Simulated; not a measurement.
# C₂H₆F₂O₂Sn: single points with varied inputs

How do the results and run time of C₂H₆F₂O₂Sn respond when the settings are drawn wide?

Program: an electronic-structure code, Gaussian basis. Level of theory: the settings change from run to run. These are calculated values, not measurements.

1 further run of the same task is left out (for a known fault of the program).

**1. The geometry**

An earlier PBE0-D4 in a triple-zeta def2 set relaxation fixed the geometry. Sn takes a core potential in def2 sets; no spin-orbit term is included.

SMILES `C[O][Sn]([F])([F])[O]C`, 13 atoms, charge 0, spin multiplicity 1.

Atoms are counted from 1 here; the program's logs count them from 0.

Bond lengths: C1–O2 1.419 Å, C1–H8 1.094 Å, C1–H9 1.095 Å, C1–H10 1.092 Å, O2–Sn3 1.927 Å, Sn3–F4 1.896 Å, Sn3–F5 1.896 Å, Sn3–O6 1.927 Å, O6–C7 1.419 Å, C7–H11 1.094 Å, C7–H12 1.092 Å, C7–H13 1.095 Å. Angles: O2–C1–H8 112.3°, O2–C1–H9 111.8°, O2–C1–H10 106.9°, H8–C1–H9 108.9°, H8–C1–H10 108.5°, H9–C1–H10 108.4°, C1–O2–Sn3 121.1°, O2–Sn3–F4 106.8°, O2–Sn3–F5 108.4°, O2–Sn3–O6 117.3°, F4–Sn3–F5 109.0°, F4–Sn3–O6 108.4°, F5–Sn3–O6 106.8°, Sn3–O6–C7 121.1°, O6–C7–H11 112.3°, O6–C7–H12 106.9°, O6–C7–H13 111.8°, H11–C7–H12 108.5° and more.

**2. rPW86-PBE/STO-3G**

Set apart from the defaults: charge -1, multiplicity 2, coordinates scaled by 0.92, a grid of angular degree 23, D3(BJ) with three-body dispersion, high accuracy, the search for lower states set to off.

The input, in.yaml:

```yaml
crystal:
  periodic: [false, false, false]
  atoms:
    - {symbol: C, position_ang: [-1.568297, 1.688774, -0.437554]}
    - {symbol: O, position_ang: [-0.291194, 1.452156, -0.302401]}
    - {symbol: Sn, position_ang: [0.296702, 0.223246, 0.832545]}
    - {symbol: F, position_ang: [1.935559, 0.659665, 1.241991]}
    - {symbol: F, position_ang: [-0.685359, 0.289179, 2.273089]}
    - {symbol: O, position_ang: [0.286863, -1.462831, 0.283926]}
    - {symbol: C, position_ang: [1.253421, -1.936669, -0.455320]}
    - {symbol: H, position_ang: [-2.014350, 1.889551, 0.442429]}
    - {symbol: H, position_ang: [-2.047418, 0.919246, -0.877656]}
    - {symbol: H, position_ang: [-1.654424, 2.495888, -1.029227]}
    - {symbol: H, position_ang: [2.158963, -1.786016, -0.041866]}
    - {symbol: H, position_ang: [1.101080, -2.926260, -0.535509]}
    - {symbol: H, position_ang: [1.247315, -1.537944, -1.380740]}
basis:
  gaussian: {orbitals: STO-3G, final_grid: {core_spheres: 8, valence_spheres: 7, degree: 23}}
total_charge: -1
magnetization: {spin_polarized: true, initial_magnetization: 1}
hamiltonian: {xc: {name: rPW86-PBE}, dispersion: d3bjatm}
accuracy: high
scf: {lower_state_search: off}
output: {forces: true}
```

Launch:

```
dft run in.yaml --threads 2 --pin off --events-out ev --progress --plain --max-ram 20480MiB --backend cpu
```

The log of the run, shortened:

```text
Functional definition: rPW86-PBE
  name "rPW86-PBE"
  cite "Murray, Lee & Langreth, J. Chem. Theory Comput. 5, 2754 (2009) doi:10.1021/ct900365q"
  cite "Perdew, Burke & Ernzerhof, Phys. Rev. Lett. 77, 3865 (1996) doi:10.1103/PhysRevLett.77.3865"
  parent pbe
[...]
1377 factors; integrals over basis functions are off by at most 4.2e-9 eV
[...]
mean field -173900.98426132 eV, -6390.7432972829 hartree, gradient 4.1e-8 eV, S^2 0.750757; 0 other end points of the search recorded, 0 dependent functions left out
[...]
reference -173900.98427340 eV, -6390.7432977267 hartree; 52, 51 occupied and 11, 12 virtual orbitals, 1377 factors
Total energy: -173901.25570583 eV, -6390.7532726846 hartree
Atom 0 at    -1.568297     1.688774    -0.437554 Å, force    -0.062692     0.537107    -0.523533 eV/Å
Atom 1 at    -0.291194     1.452156    -0.302401 Å, force     5.738877     3.421707    -3.472978 eV/Å
Atom 2 at     0.296702     0.223246     0.832545 Å, force    -0.276906    -0.211937    -0.780648 eV/Å
Atom 3 at     1.935559     0.659665     1.241991 Å, force     7.248055     2.080550     2.006159 eV/Å
Atom 4 at    -0.685359     0.289179     2.273089 Å, force    -4.203516     0.248046     6.569329 eV/Å
Atom 5 at     0.286863    -1.462831     0.283926 Å, force    -6.037250    -3.651673     2.631418 eV/Å
Atom 6 at     1.253421    -1.936669    -0.455320 Å, force    -0.173809    -0.718207    -0.143199 eV/Å
Atom 7 at    -2.014350     1.889551     0.442429 Å, force    -3.455703     1.200628     4.937446 eV/Å
Atom 8 at    -2.047418     0.919246    -0.877656 Å, force    -3.669379    -4.206873    -2.524367 eV/Å
Atom 9 at    -1.654424     2.495888    -1.029227 Å, force    -1.701957     4.884483    -3.558927 eV/Å
Atom 10 at     2.158963    -1.786016    -0.041866 Å, force     5.845220     0.627263     1.789065 eV/Å
Atom 11 at     1.101080    -2.926260    -0.535509 Å, force     0.023306    -6.168581    -1.169946 eV/Å
Atom 12 at     1.247315    -1.537944    -1.380740 Å, force     0.725755     1.957487    -5.759817 eV/Å
Dipole moment:     0.027750     0.021242     0.078194 e Å
Checks for a lower state left out: stability, starts, cluster_reference, orbital_swaps, neighbouring_geometries, increment
```

Wall time 2.8 s (2 threads of AMD EPYC 7R13, shared host).

Largest force 7.803 eV/Å, ⟨S²⟩ 0.751.

**3. LC-wPBE/ANO-RCC-VTZP**

Set apart from the defaults: charge -1, multiplicity 2, atoms shaken by 0.03 Å, a grid of angular degree 23, the search for lower states set to full.

The input, in.yaml:

```yaml
crystal:
  periodic: [false, false, false]
  atoms:
    - {symbol: C, position_ang: [-1.682951, 1.856191, -0.473156]}
    - {symbol: O, position_ang: [-0.297061, 1.522897, -0.338263]}
    - {symbol: Sn, position_ang: [0.328077, 0.213089, 0.920515]}
    - {symbol: F, position_ang: [2.086372, 0.704531, 1.356864]}
    - {symbol: F, position_ang: [-0.772947, 0.310828, 2.458548]}
    - {symbol: O, position_ang: [0.309430, -1.571454, 0.301450]}
    - {symbol: C, position_ang: [1.367185, -2.118922, -0.523936]}
    - {symbol: H, position_ang: [-2.187431, 2.073884, 0.452147]}
    - {symbol: H, position_ang: [-2.177943, 1.037874, -0.969302]}
    - {symbol: H, position_ang: [-1.779483, 2.678467, -1.137765]}
    - {symbol: H, position_ang: [2.358311, -1.940729, -0.039835]}
    - {symbol: H, position_ang: [1.204131, -3.172314, -0.551307]}
    - {symbol: H, position_ang: [1.328147, -1.711842, -1.481525]}
basis:
  gaussian: {orbitals: ANO-RCC-VTZP, final_grid: {core_spheres: 8, valence_spheres: 7, degree: 23}}
total_charge: -1
magnetization: {spin_polarized: true, initial_magnetization: 1}
hamiltonian: {xc: {name: LC-wPBE}}
scf: {lower_state_search: full}
output: {forces: true}
```

Launch:

```
dft run in.yaml --threads 2 --pin off --events-out ev --progress --plain --max-ram 20480MiB --backend cuda --devices 0, --max-vram 18GiB
```

The log of the run, shortened:

```text
Functional definition: LC-wPBE
  name "LC-wPBE"
  cite "Vydrov & Scuseria, J. Chem. Phys. 125, 234109 (2006) doi:10.1063/1.2409292"
  cite "Heyd & Scuseria, J. Chem. Phys. 120, 7274 (2004) doi:10.1063/1.1668634"
  cite "Ernzerhof & Perdew, J. Chem. Phys. 109, 3313 (1998) doi:10.1063/1.476928"
  cite "Perdew, Burke & Ernzerhof, Phys. Rev. Lett. 77, 3865 (1996) doi:10.1103/PhysRevLett.77.3865"
  parent pbe
[...]
2276 factors; their error is unknown
701 factors; integrals over basis functions are off by at most 2.1e-5 eV
[...]
mean field -179768.48356663 eV, -6606.3699196190 hartree, gradient 3.4e-5 eV, S^2 0.753715; 3 other end points of the search recorded, 0 dependent functions left out
[...]
reference -179768.48356665 eV, -6606.3699196197 hartree; 52, 51 occupied and 280, 281 virtual orbitals, 2276 factors
Total energy: -179768.48356665 eV, -6606.3699196197 hartree
Relativity: scalar
[...]
Atom 3 at     2.086372     0.704531     1.356864 Å, force     2.896260     0.774822     0.591439 eV/Å
Atom 4 at    -0.772947     0.310828     2.458548 Å, force    -1.623976     0.122315     2.110593 eV/Å
Atom 5 at     0.309430    -1.571454     0.301450 Å, force     0.769197    -3.525695    -1.858059 eV/Å
Atom 6 at     1.367185    -2.118922    -0.523936 Å, force    -0.338279     0.466935     3.176451 eV/Å
Atom 7 at    -2.187431     2.073884     0.452147 Å, force    -0.108550     0.087042     0.598375 eV/Å
Atom 8 at    -2.177943     1.037874    -0.969302 Å, force    -0.578853    -0.514524    -0.074201 eV/Å
Atom 9 at    -1.779483     2.678467    -1.137765 Å, force    -0.002400     1.080937    -0.519792 eV/Å
Atom 10 at     2.358311    -1.940729    -0.039835 Å, force    -0.543825    -0.018607    -0.525195 eV/Å
Atom 11 at     1.204131    -3.172314    -0.551307 Å, force    -0.026879    -0.908745    -0.238548 eV/Å
Atom 12 at     1.328147    -1.711842    -1.481525 Å, force     0.136420     0.710446    -1.812800 eV/Å
Dipole moment:    -0.148309    -0.175040    -0.553849 e Å
```

Run time: 16 s. Hardware: 1 × H100 (card shared with other runs) with 2 threads of AMD EPYC 7R13, shared host; peak host memory 1.6 GiB.

Largest force 4.059 eV/Å, ⟨S²⟩ 0.754.

**4. B2PLYP/def2-mTZVPP**

Set apart from the defaults: high accuracy.

The input, in.yaml:

```yaml
crystal:
  periodic: [false, false, false]
  atoms:
    - {symbol: C, position_ang: [-1.704670, 1.835624, -0.475602]}
    - {symbol: O, position_ang: [-0.316516, 1.578430, -0.328696]}
    - {symbol: Sn, position_ang: [0.322502, 0.242658, 0.904941]}
    - {symbol: F, position_ang: [2.103869, 0.717027, 1.349990]}
    - {symbol: F, position_ang: [-0.744955, 0.314325, 2.470749]}
    - {symbol: O, position_ang: [0.311807, -1.590034, 0.308616]}
    - {symbol: C, position_ang: [1.362414, -2.105075, -0.494913]}
    - {symbol: H, position_ang: [-2.189510, 2.053860, 0.480901]}
    - {symbol: H, position_ang: [-2.225454, 0.999181, -0.953974]}
    - {symbol: H, position_ang: [-1.798287, 2.712922, -1.118725]}
    - {symbol: H, position_ang: [2.346699, -1.941322, -0.045506]}
    - {symbol: H, position_ang: [1.196826, -3.180717, -0.582075]}
    - {symbol: H, position_ang: [1.355777, -1.671678, -1.500804]}
basis:
  gaussian: {orbitals: def2-mTZVPP}
hamiltonian: {xc: {name: B2PLYP}}
accuracy: high
output: {forces: true}
```

Launch:

```
dft run in.yaml --threads 2 --pin off --events-out ev --progress --plain --max-ram 20480MiB --backend cpu
```

The log of the run, shortened:

```text
Functional definition: B2PLYP
  name "B2PLYP"
  cite "Grimme, J. Chem. Phys. 124, 034108 (2006) doi:10.1063/1.2148954"
  cite "Becke, Phys. Rev. A 38, 3098 (1988) doi:10.1103/PhysRevA.38.3098"
  cite "Lee, Yang & Parr, Phys. Rev. B 37, 785 (1988) doi:10.1103/PhysRevB.37.785"
[...]
4291 factors; integrals over basis functions are off by at most 5.8e-8 eV
[...]
mean field -17509.82008830 eV, -643.4740196627 hartree, gradient 2.7e-8 eV, S^2 0.000000; 0 other end points of the search recorded, 0 dependent functions left out
10 core orbitals not correlated: weight in the atoms' cores, before any rotation towards them, 1.000 or more for the frozen orbitals, at most 0.000 for the correlated occupied ones
reference -17509.82012150 eV, -643.4740208829 hartree; 27, 27 occupied and 163, 163 virtual orbitals, 4291 factors
second order -43.47196213 eV of doubles, -0.00000000 eV of singles
[...]
Atom 3 at     2.103869     0.717027     1.349990 Å, force     0.686998     0.198804     0.162352 eV/Å
Atom 4 at    -0.744955     0.314325     2.470749 Å, force    -0.414617     0.009521     0.604910 eV/Å
Atom 5 at     0.311807    -1.590034     0.308616 Å, force    -0.339428    -0.377123     0.098943 eV/Å
Atom 6 at     1.362414    -2.105075    -0.494913 Å, force     0.458663    -0.294925    -0.371759 eV/Å
Atom 7 at    -2.189510     2.053860     0.480901 Å, force     0.055061    -0.017749    -0.061929 eV/Å
Atom 8 at    -2.225454     0.999181    -0.953974 Å, force     0.054411     0.053001     0.034396 eV/Å
Atom 9 at    -1.798287     2.712922    -1.118725 Å, force     0.018519    -0.063163     0.043742 eV/Å
Atom 10 at     2.346699    -1.941322    -0.045506 Å, force    -0.083030    -0.003626    -0.016735 eV/Å
Atom 11 at     1.196826    -3.180717    -0.582075 Å, force     0.001104     0.078166     0.011529 eV/Å
Atom 12 at     1.355777    -1.671678    -1.500804 Å, force    -0.014055    -0.022182     0.079156 eV/Å
Dipole moment:    -0.183770    -0.140498    -0.517572 e Å
```

Wall time 68 s (2 threads of AMD EPYC 7R13, shared host); peak memory 1.6 GiB.

Largest force 0.733 eV/Å, dipole 2.72 D.

[end of part 1 of 2]
